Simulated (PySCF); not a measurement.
**C7H8FN: NMR shifts**

What NMR shifts should C7H8FN (`NCc1ccc(F)cc1`) show?

The runs use PySCF 2.14.0, with density-fitted response routines of our own; the level of theory stands in each step. All values are computed, except where a source is named. Atoms count from 0, in the outputs and in this text.

**Measured values to compare with.**

From G. Saielli, R. Bini, A. Bagno, Computational 19F NMR. 2. Organic compounds, RSC Adv. 2014, ESI (exp. from Berger-Braun-Kalinowski 1994 and Everett 1995): 19F shift of F6 against CFCl3 (phase not stated) -116.7 ppm.

The results are compared with them further down.

## (1) Starting geometry

17 atoms, charge 0, multiplicity 1; geometry from: GFN2-xTB.

Bonds of the start (Å): N0–C1 1.46, C1–C2 1.51, C2–C3 1.39, C3–C4 1.38, C4–C5 1.38, C5–F6 1.35, C5–C7 1.38, C7–C8 1.38, C8–C2 1.39, N0–H9 1.01, N0–H10 1.01, C1–H11 1.09, C1–H12 1.09, C3–H13 1.08, C4–H14 1.08, C7–H15 1.08, C8–H16 1.08.

## (2) Shielding tensors: PBE0/pcSseg-1

Job settings and geometry (Å):

```
{"job": {"kind": "nmr", "xc": "PBE0", "basis": "pcSseg-1"}, "charge": 0, "multiplicity": 1}
N      2.711371     0.061799     0.151584
C      1.654776    -0.005573    -0.850963
C      0.268700    -0.011792    -0.250935
C     -0.389950     1.183532     0.014561
C     -1.628107     1.191853     0.630860
C     -2.200662    -0.016165     0.983581
F     -3.412516    -0.018968     1.580140
C     -1.569359    -1.221786     0.739761
C     -0.331722    -1.208889     0.122658
H      2.645519    -0.731693     0.781068
H      2.608458     0.903226     0.709776
H      1.816553    -0.914718    -1.435692
H      1.775776     0.856675    -1.511640
H      0.067997     2.120265    -0.269083
H     -2.149704     2.113485     0.835913
H     -2.046039    -2.145326     1.028306
H      0.171909    -2.143896    -0.076527
```

Level: GIAO PBE0/pcSseg-1 NMR shielding, non-relativistic, gas phase.

The program printed:

```text
coarse grid: 14712 points
cycle   1  E = -425.4956991868  dE =  1.509e+00  |g| = 5.604e-01  |ddm| = 3.958e+00
cycle   2  E = -425.4675691469  dE =  2.813e-02  |g| = 7.025e-01  |ddm| = 1.102e+00
cycle   3  E = -425.5591908447  dE = -9.162e-02  |g| = 9.924e-02  |ddm| = 5.998e-01
cycle   4  E = -425.5612402956  dE = -2.049e-03  |g| = 4.424e-02  |ddm| = 1.331e-01
cycle   5  E = -425.5617190146  dE = -4.787e-04  |g| = 1.331e-02  |ddm| = 5.053e-02
cycle   6  E = -425.5617601932  dE = -4.118e-05  |g| = 3.492e-03  |ddm| = 1.727e-02
cycle   7  E = -425.5617630240  dE = -2.831e-06  |g| = 7.433e-04  |ddm| = 4.269e-03
final grid: 144032 points
cycle   8  E = -425.6180177709  dE = -4.125e-05  |g| = 8.873e-03  |ddm| = 4.527e-02
cycle   9  E = -425.6180099121  dE =  7.859e-06  |g| = 1.126e-02  |ddm| = 1.962e-02
cycle  10  E = -425.6180364375  dE = -2.653e-05  |g| = 1.498e-03  |ddm| = 1.117e-02
cycle  11  E = -425.6180368248  dE = -3.873e-07  |g| = 2.302e-04  |ddm| = 1.563e-03
cycle  12  E = -425.6180368317  dE = -6.911e-09  |g| = 1.389e-04  |ddm| = 3.142e-04
cycle  13  E = -425.6180368365  dE = -4.766e-09  |g| = 3.165e-05  |ddm| = 1.615e-04
cycle  14  E = -425.6180368367  dE = -2.456e-10  |g| = 8.689e-06  |ddm| = 3.670e-05
converged SCF energy = -425.6180368367

GIAO shielding tensors (ppm)
atom      isotropic    diamagn.    paramagn.     s11        s22        s33       span
  0 N      204.921     317.729    -112.808    182.132    204.420    228.211     46.078
  1 C      133.177     241.836    -108.659    117.733    130.470    151.328     33.595
  2 C       37.902     262.541    -224.639    -50.966    -12.176    176.847    227.813
  3 C       52.742     253.579    -200.838    -47.682     41.467    164.440    212.122
  4 C       64.794     256.471    -191.676    -21.170     47.935    167.619    188.789
  5 C       15.257     255.611    -240.353    -69.951     31.215     84.508    154.460
  6 F      290.064     477.694    -187.630    209.854    303.733    356.606    146.752
  7 C       64.783     256.476    -191.692    -21.210     47.939    167.622    188.832
  8 C       52.729     253.576    -200.847    -47.734     41.417    164.502    212.235
  9 H       31.045      32.383      -1.338     24.844     29.940     38.352     13.508
 10 H       31.044      32.388      -1.344     24.846     29.937     38.348     13.501
 11 H       27.921      29.832      -1.911     23.743     27.657     32.362      8.619
 12 H       27.926      29.839      -1.913     23.742     27.671     32.365      8.623
 13 H       24.258      33.513      -9.255     20.739     23.599     28.435      7.695
 14 H       24.373      29.809      -5.436     20.869     25.005     27.244      6.375
 15 H       24.372      29.796      -5.424     20.869     25.002     27.246      6.377
 16 H       24.257      33.504      -9.247     20.739     23.590     28.442      7.703
```

It took 39 s on 1 thread, shared host.

The references, computed at this level on geometries of the same kind, shield at (ppm): 1H TMS 31.72, 13C TMS 186.9, 19F CFCl3 170.9, 15N NH3 267.7. Their shielding less the atom's gives the shift. The references are single molecules in the gas phase, so shifts against H2O, NH3, PH3, H3PO4 or CFCl3 are not on the usual liquid scales and can be off by tens of ppm. Atoms listed in one row are averaged.

```tsv
atoms	environment	σ (ppm)	δ (ppm)	δ scaled to CDCl3	measured
C5	aromatic carbon bearing fluorine	15.3	171.7	165.6	–
C2	substituted aromatic carbon	37.9	149.0	143.5	–
C3, C8	aromatic CH	52.7	134.2	129.1	–
C4, C7	aromatic CH	64.8	122.1	117.3	–
C1	sp3 CH2 bonded to N, on an aromatic ring	133.2	53.7	50.5	–
H13, H16	hydrogen on an aromatic CH	24.26	7.46	7.14	–
H14, H15	hydrogen on an aromatic CH	24.37	7.34	7.03	–
H11, H12	hydrogen on an sp3 CH2 bonded to N, on an aromatic ring	27.92	3.79	3.68	–
H9, H10	hydrogen on an amine nitrogen	31.04	0.67	–	–
N0	amine nitrogen	204.9	62.8	–	–
F6	aryl fluorine	290.1	-119.1	–	-116.7
```

The scaled column applies a straight-line fit of computed shieldings to shifts measured in CDCl3, and one for carbons that bear F (root-mean-square error 0.16 ppm for H, 1.9 ppm for C).

Measured values: G. Saielli, R. Bini, A. Bagno, Computational 19F NMR. 2. Organic compounds, RSC Adv. 2014, ESI (exp. from Berger-Braun-Kalinowski 1994 and Everett 1995), against CFCl3.

Charges from the same density, by scheme (e):

```tsv
atoms	Mulliken	IAO	Hirshfeld	ESP fit
N0	-0.44	-0.57	-0.24	-1.00
C1	0.05	-0.15	-0.03	0.32
C2	-0.29	-0.02	-0.01	-0.26
C3, C8	-0.01	-0.15	-0.05	-0.08
C4, C7	-0.13	-0.19	-0.07	-0.35
C5	0.32	0.29	0.09	0.47
F6	-0.29	-0.27	-0.09	-0.23
```

Mayer bond orders: N0–C1 1.04, C1–C2 1.03, C2–C3 1.39, C3–C4 1.42, C4–C5 1.43, C5–F6 0.89, C5–C7 1.43, C7–C8 1.42, C8–C2 1.39.

Ring of atoms C2, C3, C4, C5, C7, C8: NICS(0) -10.2, NICS(1) -11.4, NICS(1)zz -27.7 ppm (means of both faces).

## (3) What came out

| quantity | value |
| --- | --- |
| 13C shifts against TMS (PBE0/pcSseg-1, means over atoms taken as alike) | 171.7, 149.0, 134.2, 122.1, 53.7 ppm |
| 1H shifts against TMS (PBE0/pcSseg-1, means over atoms taken as alike) | 7.46, 7.34, 3.79, 0.67 ppm |
| 15N shifts against NH3 (PBE0/pcSseg-1) | 62.8 ppm |
| 19F shifts against CFCl3 (PBE0/pcSseg-1) | -119.1 ppm |
| measured, and computed on the same scale | F6 δ -116.7, -119.1 ppm |

**Reading.** At PBE0/pcSseg-1: The largest span, 228 ppm, is at C2, where the paramagnetic term is -225 ppm. The one measured 19F shift is missed by -2.4 ppm (computed less measured, unscaled). Vibration, temperature and solvent are missing from the calculation, and it holds one conformer, so part of the miss against the measured shifts is not the functional's. NICS(1)zz of -28 ppm above the planar ring from C2 marks a diatropic (aromatic) ring current.
